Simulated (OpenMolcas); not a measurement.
# Pd⁵⁺ among point charges: CASSCF and CASPT2 levels and susceptibility

Aim: the splitting of the states of Pd⁵⁺ in the field of 6 point charges, its lowest levels with spin-orbit coupling and its magnetic susceptibility.

Method: state-averaged CASSCF and CASPT2, spin-orbit coupling by RASSI with atomic mean-field integrals. Code: OpenMolcas 26.06.

### Step 1. Starting point

```
Species                           : Pd⁵⁺ (palladium, Z = 46, 41 electrons)
Basis                             : ANO-RCC-VTZP [7s6p4d2f1g], 68 functions
Scalar Hamiltonian                : DKH2, point nucleus
Inactive shells                   : 1s 2s 2p 3s 3p 3d 4s 4p
Active space                      : 5 electrons in 5 orbitals (4d)
Some configurations of this space : 4d5
Orbitals                          : optimised for each spin and parity, averaged over all roots
```

Outer shells as boxes (Hund's rule):

4d5
```
4d [↑ ][↑ ][↑ ][↑ ][↑ ]
```

The ion sits among 6 point charges of -1.7 e arranged as an octahedron (Oh), 2.13 Å from the ion.

The work runs as a chain of OpenMolcas steps in one folder; each step below is one input file. Labels, J, g values, rates, χT and fits are worked out afterwards by a script from the matrices that RASSI stores. The input lists half of the charges; inversion (Group=XYZ) makes the rest.

### Step 2. One- and two-electron integrals

Contents of a.inp:

```
&GATEWAY
Coord
1

Pd 0.0 0.0 0.0
Basis=ANO-RCC-VTZP
Group=XYZ
NoMove
AngMom=0.0 0.0 0.0
AMFI
XField
3 Angstrom 0
2.130000 0.000000 0.000000 -1.700000
0.000000 2.130000 0.000000 -1.700000
0.000000 0.000000 2.130000 -1.700000
&SEWARD
```

On the command line:

```sh
> OMP_NUM_THREADS=1 MOLCAS_MEM=1689 MOLCAS_PROJECT=a pymolcas a.inp > a.log
```

Output:

```text
Basis set label: PD.ANO-RCC...7S6P4D2F1G.

      Electronic valence basis set:
      ------------------
      Associated Effective Charge  46.000000 au
      Associated Actual Charge     46.000000 au
      Nuclear Model: Point charge

      Shell  nPrim  nBasis  Cartesian Spherical Contaminant
         s      21       7        X
         p      18       6        X
         d      13       4                 X
         f       6       2                 X
         g       4       1                 X
                  Relativistic Douglas-Kroll-Hess integrals:
                    - DKH order of Hamiltonian: 2
                    - DKH order of Properties : 0
                  Atomic mean-field integrals
```

### Step 3. Reference wave functions, sextets of even parity, 1 root

Contents of a.inp:

```
&RASSCF
FileOrb=start.orb
Symmetry=1
Spin=6
nActEl=5 0 0
Inactive=9 9
Ras2=5 0
CIRoot=1 1 1
SDav=1
CIMx=300
Iter=120 100
PrWF=0.3
OrbListing=Nothing
MaxOrb=0
>>> COPY $Project.JobIph JOB001
```

start.orb holds the contracted functions of the basis, ordered by shell, or the orbitals of the step before.

Output:

```text
Wave function specifications:
      -----------------------------

      Number of closed shell electrons          36
      Number of electrons in active shells       5
      Max number of holes in RAS1 space          0
      Max nr of electrons in RAS3 space          0
      Number of inactive orbitals               18
      Number of active orbitals                  5
      Number of secondary orbitals              45
      Spin quantum number                      2.5
      State symmetry                             1
Orbital specifications:
      -----------------------

      Symmetry species                           1   2
                                                ag  au
      Frozen orbitals                            0   0
      Inactive orbitals                          9   9
      Active orbitals                            5   0
      RAS1 orbitals                              0   0
      RAS2 orbitals                              5   0
      RAS3 orbitals                              0   0
      Secondary orbitals                        22  23
      Deleted orbitals                           0   0
      Number of basis functions                 36  32
      Number of CSFs                             1
      Number of root(s) required                 1
      Iter CI   SX   CI       RASSCF       Energy    max ROT     max BLB   max BLB  Level Ln srch  Step   QN
          iter iter root      energy       change     param      element    value   shift minimum  type update
 Nr of preliminary CI iterations:   1
      Total energies have been shifted. Add                -5000.00 au
        1   1    8    1   -47.48888148    0.00E+00   2.47E-01*   9  12 2  7.46E-01*  0.00   0.00    SX    NO
        2   1    9    1   -48.55786536   -1.07E+00*  5.18E-02    7  13 2  1.96E-01*  0.00   0.00    SX    NO
        3   1    8    1   -48.60974421   -5.19E-02* -8.39E-03    8  27 1  3.32E-02*  0.00   0.00    SX    NO
        4   1    8    1   -48.61090673   -1.16E-03* -1.80E-03    7  13 2  1.11E-02*  0.00   0.00    SX    NO
        5   1    7    1   -48.61101533   -1.09E-04*  5.55E-04    8  14 2 -3.49E-03*  0.00   0.73    QN   YES
        6   1    5    1   -48.61103291   -1.76E-05* -2.23E-05    9  17 1 -8.91E-05   0.00   1.00    QN   YES
        7   1    4    1   -48.61103292   -9.03E-09  -3.90E-06    9  17 1 -1.35E-05   0.00   1.01    QN   YES
      Convergence after  7 iterations
        8   1    4    1   -48.61103292   -1.66E-10  -3.90E-06    9  12 2 -4.17E-07   0.00   1.01    QN   YES
      Natural orbitals and occupation numbers for root  1
      sym 1:   1.000000   1.000000   1.000000   1.000000   1.000000
::    RASSCF root number  1 Total energy:  -5048.61103292
```

### Step 4. Reference wave functions, quartets of even parity, 24 roots

Contents of a.inp:

```
&RASSCF
FileOrb=start.orb
Symmetry=1
Spin=4
nActEl=5 0 0
Inactive=9 9
Ras2=5 0
CIRoot=24 24 1
SDav=24
CIMx=300
Iter=120 100
PrWF=0.3
OrbListing=Nothing
MaxOrb=0
>>> COPY $Project.JobIph JOB002
```

Output, shortened:

```text
[...]
      Number of active orbitals                  5
[...]
      Spin quantum number                      1.5
[...]
      Active orbitals                            5   0
[...]
      Number of CSFs                            24
      Number of root(s) required                24
[...]
      Convergence after  7 iterations
[...]
      Natural orbitals and occupation numbers for root  1
      sym 1:   0.972582   1.011002   1.017819   1.642539   0.356058
      Natural orbitals and occupation numbers for root  2
      sym 1:   1.633374   1.027728   0.962521   1.011831   0.364545
      Natural orbitals and occupation numbers for root  3
      sym 1:   1.011774   1.622969   0.374328   1.039461   0.951468
::    RASSCF root number  1 Total energy:  -5048.46610843
::    RASSCF root number  2 Total energy:  -5048.46610843
::    RASSCF root number  3 Total energy:  -5048.46610843
[...]
::    RASSCF root number 21 Total energy:  -5048.36164822
::    RASSCF root number 22 Total energy:  -5048.35958009
::    RASSCF root number 23 Total energy:  -5048.35958009
::    RASSCF root number 24 Total energy:  -5048.35958009
```

### Step 5. Reference wave functions, doublets of even parity, 75 roots

Contents of a.inp:

```
&RASSCF
FileOrb=start.orb
Symmetry=1
Spin=2
nActEl=5 0 0
Inactive=9 9
Ras2=5 0
CIRoot=75 75 1
SDav=75
CIMx=300
Iter=120 100
PrWF=0.3
OrbListing=Nothing
MaxOrb=0
>>> COPY $Project.JobIph JOB003
```

On the command line:

```sh
> OMP_NUM_THREADS=1 MOLCAS_MEM=1689 MOLCAS_PROJECT=a pymolcas a.inp > a.log
```

Output, shortened:

```text
[...]
      Number of active orbitals                  5
[...]
      Spin quantum number                      0.5
[...]
      Active orbitals                            5   0
[...]
      Number of CSFs                            75
      Number of root(s) required                75
[...]
      Convergence after  7 iterations
[...]
      Natural orbitals and occupation numbers for root  1
      sym 1:   0.497401   1.517720   0.457969   1.497940   1.028970
      Natural orbitals and occupation numbers for root  2
      sym 1:   0.465924   1.522417   0.477729   1.006527   1.527404
      Natural orbitals and occupation numbers for root  3
      sym 1:   1.512793   0.454363   1.496197   1.032920   0.503726
::    RASSCF root number  1 Total energy:  -5048.40282922
::    RASSCF root number  2 Total energy:  -5048.40282922
::    RASSCF root number  3 Total energy:  -5048.40282922
[...]
::    RASSCF root number 27 Total energy:  -5048.34829847
::    RASSCF root number 28 Total energy:  -5048.34829847
::    RASSCF root number 29 Total energy:  -5048.34734051
::    RASSCF root number 30 Total energy:  -5048.34734051
```

### Step 6. State interaction with spin-orbit coupling

Contents of a.inp:

```
&RASSI
NrOfJobIphs=3 1 24 75
1
1 2 3 4 5 6 7 8 9 10 11 12 13 14 15 16 17 18 19 20 21 22 23 24
1 2 3 4 5 6 7 8 9 10 11 12 13 14 15 16 17 18 19 20 21 22 23 24 25 26 27
28 29 30 31 32 33 34 35 36 37 38 39 40 41 42 43 44 45 46 47 48 49 50 51
52 53 54 55 56 57 58 59 60 61 62 63 64 65 66 67 68 69 70 71 72 73 74 75
IphNames
JOB001
JOB002
JOB003
EJob
SpinOrbit
DIPRint=1.0
SOCoupling=1000.0
Subsets=2
Property=9
'ANGMOM' 1 'ANGMOM' 2 'ANGMOM' 3 'MLTPL  1' 1 'MLTPL  1' 2 'MLTPL  1' 3
'AMFI' 1 'AMFI' 2 'AMFI' 3
SOProperty=3
'ANGMOM' 1 'ANGMOM' 2 'ANGMOM' 3
```

Output:

```text
SPIN-FREE ENERGIES:
  (Shifted by EMIN (a.u.) =      -5048.6110329167)

 SF State       Relative EMIN(au)   Rel lowest level(eV)    D:o, cm**(-1)      L_eff

     1             0.0000000000        0.0000000000              0.0000         0.0
     2             0.1449244857        3.9435961566          31807.2481         3.7
     3             0.1449244857        3.9435961566          31807.2481         3.7
     4             0.1449244857        3.9435961566          31807.2481         3.7
     5             0.1487648524        4.0480978580          32650.1111         4.0
     6             0.1487648524        4.0480978580          32650.1111         4.0
     7             0.1487648524        4.0480978580          32650.1111         4.0
     8             0.1499473328        4.0802747898          32909.6356         4.0
     9             0.1499473328        4.0802747898          32909.6356         4.0
    10             0.1503878497        4.0922618648          33006.3179         4.0
    11             0.1801420762        4.9019156137          39536.6158         1.7
    12             0.1801420762        4.9019156137          39536.6158         1.7
    13             0.1801420762        4.9019156137          39536.6158         1.7
    14             0.1825293214        4.9668758655          40060.5555         2.0
    15             0.1825293214        4.9668758655          40060.5555         2.0
    16             0.1825293214        4.9668758655          40060.5555         2.0
    17             0.1847535302        5.0273996697          40548.7129         2.0
    18             0.1847535302        5.0273996697          40548.7129         2.0
    26             0.2082036953        5.6655111704          45695.4293         5.7
    27             0.2082036953        5.6655111704          45695.4293         5.7
    28             0.2082036953        5.6655111704          45695.4293         5.7
    29             0.2112026958        5.7471181319          46353.6338         5.8
    30             0.2118118153        5.7636931188          46487.3201         5.9
    31             0.2118118153        5.7636931188          46487.3201         5.9
    32             0.2118118153        5.7636931188          46487.3201         5.9
    33             0.2131008760        5.7987702453          46770.2362         5.9
    34             0.2131008760        5.7987702453          46770.2362         5.9
    35             0.2131008760        5.7987702453          46770.2362         5.9
    36             0.2140852450        5.8255562903          46986.2802         6.0
    37             0.2140852450        5.8255562903          46986.2802         6.0
    38             0.2151634397        5.8548954640          47222.9166         6.0
    39             0.2352108733        6.4004139221          51622.8197         3.0
    40             0.2352108733        6.4004139221          51622.8197         3.0
    41             0.2352108733        6.4004139221          51622.8197         3.0
    42             0.2420815108        6.5873734934          53130.7503         2.5
    43             0.2420815108        6.5873734934          53130.7503         2.5
    44             0.2487428086        6.7686366410          54592.7362         3.2
    45             0.2487428086        6.7686366410          54592.7362         3.2
    46             0.2487428086        6.7686366410          54592.7362         3.2
    19             0.2491952496        6.7809481886          54692.0356         3.0
Eigenvalues of complex Hamiltonian:
   -----------------------------------
  (Shifted by EMIN (a.u.) =      -5048.6110329167)

 SO State       Relative EMIN(au)   Rel lowest level(eV)    D:o, cm**(-1)     J-value

     1            -0.0023475877        0.0000000000              0.0000         2.0
     2            -0.0023475877        0.0000000000              0.0000         2.0
     3            -0.0023465771        0.0000274992              0.2218         2.3
     4            -0.0023465771        0.0000274992              0.2218         1.6
     5            -0.0023465771        0.0000274992              0.2218         2.3
     6            -0.0023465771        0.0000274992              0.2218         1.6
     7             0.1390469081        3.8475402383          31032.5048         2.8
     8             0.1390469081        3.8475402383          31032.5048         2.8
     9             0.1414872226        3.9139445788          31568.0920         3.0
    10             0.1414872226        3.9139445788          31568.0920         3.0
    11             0.1414872226        3.9139445788          31568.0920         3.0
    12             0.1414872226        3.9139445788          31568.0920         3.0
    13             0.1417690723        3.9216140991          31629.9508         3.1
    14             0.1417690723        3.9216140991          31629.9508         3.4
    15             0.1417690723        3.9216140991          31629.9508         3.2
    16             0.1417690723        3.9216140991          31629.9508         3.2
    17             0.1436713531        3.9733777981          32047.4532         2.9
    18             0.1436713531        3.9733777981          32047.4532         2.9
    19             0.1438050982        3.9770171866          32076.8069         2.6
    20             0.1438050982        3.9770171866          32076.8069         2.6
    21             0.1455963670        4.0257600930          32469.9449         3.0
    22             0.1455963670        4.0257600930          32469.9449         3.1
    23             0.1455963670        4.0257600930          32469.9449         3.0
    24             0.1455963670        4.0257600930          32469.9449         3.1
    25             0.1469643955        4.0629860470          32770.1925         4.4
    26             0.1469643955        4.0629860470          32770.1925         4.4
    27             0.1470379180        4.0649866960          32786.3288         4.4
    28             0.1470379180        4.0649866960          32786.3288         4.4
    29             0.1470379180        4.0649866961          32786.3288         3.1
    30             0.1470379180        4.0649866961          32786.3288         3.1
    31             0.1473066977        4.0723005627          32845.3191         3.8
    32             0.1473066977        4.0723005627          32845.3191         3.8
    33             0.1474126198        4.0751828510          32868.5663         3.7
    34             0.1474126198        4.0751828510          32868.5663         3.6
    35             0.1474126198        4.0751828510          32868.5663         4.5
    36             0.1474126198        4.0751828510          32868.5663         4.4
    37             0.1482447998        4.0978276230          33051.2087         3.2
    38             0.1482447998        4.0978276230          33051.2087         3.2
    39             0.1486062508        4.1076632042          33130.5381         4.1
    40             0.1486062508        4.1076632042          33130.5381         3.1
    41             0.1486062508        4.1076632042          33130.5381         2.8
Weights of the five most important spin-orbit-free states for each spin-orbit state.

 SO State  Total energy (au)           Spin-free states, spin, and weights
 -------------------------------------------------------------------------------------------------------
    1        -0.002348       1 2.5  0.9864   11 1.5  0.0036   12 1.5  0.0036   13 1.5  0.0036    3 1.5  0.0009
    2        -0.002348       1 2.5  0.9864   12 1.5  0.0036   13 1.5  0.0036   11 1.5  0.0036    4 1.5  0.0009
    3        -0.002347       1 2.5  0.9864   11 1.5  0.0050   12 1.5  0.0037   13 1.5  0.0021    3 1.5  0.0014
    4        -0.002347       1 2.5  0.9864   13 1.5  0.0050   12 1.5  0.0035   11 1.5  0.0022    2 1.5  0.0012
    5        -0.002347       1 2.5  0.9864   11 1.5  0.0050   12 1.5  0.0036   13 1.5  0.0021    3 1.5  0.0013
    6        -0.002347       1 2.5  0.9864   13 1.5  0.0051   12 1.5  0.0035   11 1.5  0.0021    2 1.5  0.0012
    7         0.139047       3 1.5  0.2574    2 1.5  0.2574    4 1.5  0.2574    5 1.5  0.0312    6 1.5  0.0312
    8         0.139047       4 1.5  0.2574    3 1.5  0.2574    2 1.5  0.2574    5 1.5  0.0312    6 1.5  0.0312
    9         0.141487       4 1.5  0.3172    2 1.5  0.2964    3 1.5  0.2797   16 1.5  0.0117    9 1.5  0.0111
   10         0.141487       3 1.5  0.3323    2 1.5  0.3108    4 1.5  0.2502   15 1.5  0.0125    8 1.5  0.0111
   11         0.141487       4 1.5  0.3572    3 1.5  0.3075    2 1.5  0.2286    8 1.5  0.0111    9 1.5  0.0111
   12         0.141487       2 1.5  0.3553    3 1.5  0.2716    4 1.5  0.2664    9 1.5  0.0111    8 1.5  0.0111
```

These steps: 22 s of run time, 1 thread of Arm Neoverse V2, shared host.

States without spin-orbit coupling:

```tsv
state	degeneracy	E (cm-1)	free-ion L (%)
6A1	1	0	S (100)
4T1	3	31807	G (86)
4T2	3	32650	G (99)
4E	2	32910	G (100)
4A1	1	33006	G (100)
4T1	3	39537	P (86)
4T2	3	40061	D (98)
4E	2	40549	D (100)
2T2	3	45695	I (84)
2A2	1	46354	I (91)
2T1	3	46487	I (93)
2T2	3	46770	I (95)
2E	2	46986	I (98)
2A1	1	47223	I (100)
2T2	3	51623	D (60)
2E	2	53131	D (88)
2T1	3	54593	F (86)
4T1	3	54692	F (100)
4A2	1	54734	F (100)
4T2	3	55188	F (97)
2A2	1	55476	F (91)
2T2	3	55722	F (46)
2T1	3	57664	H (80)
2E	2	57874	G (46)
```

With spin-orbit coupling:

| E (cm-1) | Degeneracy | Label | 2S+1 | g |
| --- | --- | --- | --- | --- |
| 0.0 | 2 | Γ7 | 6 | 3.33 3.33 3.33 |
| 0.2 | 4 | Γ8 | 6 |  |
| 31033 | 2 | Γ7 | 4 | 2.24 2.24 2.24 |
| 31568 | 4 | Γ8 | 4 |  |
| 31630 | 4 | Γ8 | 4 |  |
| 32047 | 2 | Γ6 | 4 | 2.07 2.07 2.07 |
| 32077 | 2 | Γ7 | 4 | 1.95 1.95 1.95 |
| 32470 | 4 | Γ8 | 4 |  |
| 32770 | 2 | Γ6 | 4 | 4.50 4.50 4.50 |
| 32786 | 4 | Γ8 | 4 |  |
| 32845 | 2 | Γ7 | 4 | 2.40 2.40 2.40 |
| 32869 | 4 | Γ8 | 4 |  |
| 33051 | 2 | Γ6 | 4 | 0.28 0.28 0.28 |
| 33131 | 4 | Γ8 | 4 |  |
| 36751 | 4 | Γ8 | 4 |  |
| 37211 | 2 | Γ7 | 4 | 2.44 2.44 2.44 |
| 37631 | 4 | Γ8 | 4 |  |
| 38794 | 2 | Γ6 | 4 | 1.64 1.64 1.64 |
| 39699 | 2 | Γ6 | 4 | 2.88 2.88 2.88 |
| 40041 | 4 | Γ8 | 4 |  |
| 40484 | 2 | Γ7 | 4 | 4.10 4.10 4.10 |
| 41843 | 2 | Γ6 | 4 | 0.64 0.64 0.64 |
| 42159 | 4 | Γ8 | 4 |  |
| 42588 | 2 | Γ7 | 4 | 2.28 2.28 2.28 |

The table of states holds 24 of 43 computed; the rest, higher up, is left out. Principal g values are given for doublets only; a zero marks a field direction without first-order Zeeman splitting.

Powder χT (cm³ K/mol): 4.36 at 2 K, 4.36 at 5 K, 4.36 at 10 K, 4.36 at 20 K, 4.36 at 50 K, 4.36 at 100 K, 4.36 at 150 K, 4.36 at 200 K, 4.36 at 250 K, 4.36 at 300 K.

A ligand-field fit to the states below 45000 cm-1 gives 10Dq = 2963 cm-1, B = 1079 cm-1 and C = 4421 cm-1 (C/B = 4.10), with a deviation of 57 cm-1.

Orbitals of the lowest block (energies include the constant potential of the surroundings):

```tsv
shell	space	energy (hartree)	mean occupation	⟨r²⟩ (bohr²)
1s	inactive	-899.4456	2.000	0.00133
2s	inactive	-134.7866	2.000	0.0224
2p	inactive	-120.7188	6.000	0.0177
3s	inactive	-25.9497	2.000	0.163
3p	inactive	-21.1920	6.000	0.165
3d	inactive	-13.6128	10.000	0.151
4s	inactive	-4.1203	2.000	0.978
4p	inactive	-2.6038	6.000	1.15
4d	RAS2		5.000	1.71
```

[end of part 1 of 2]
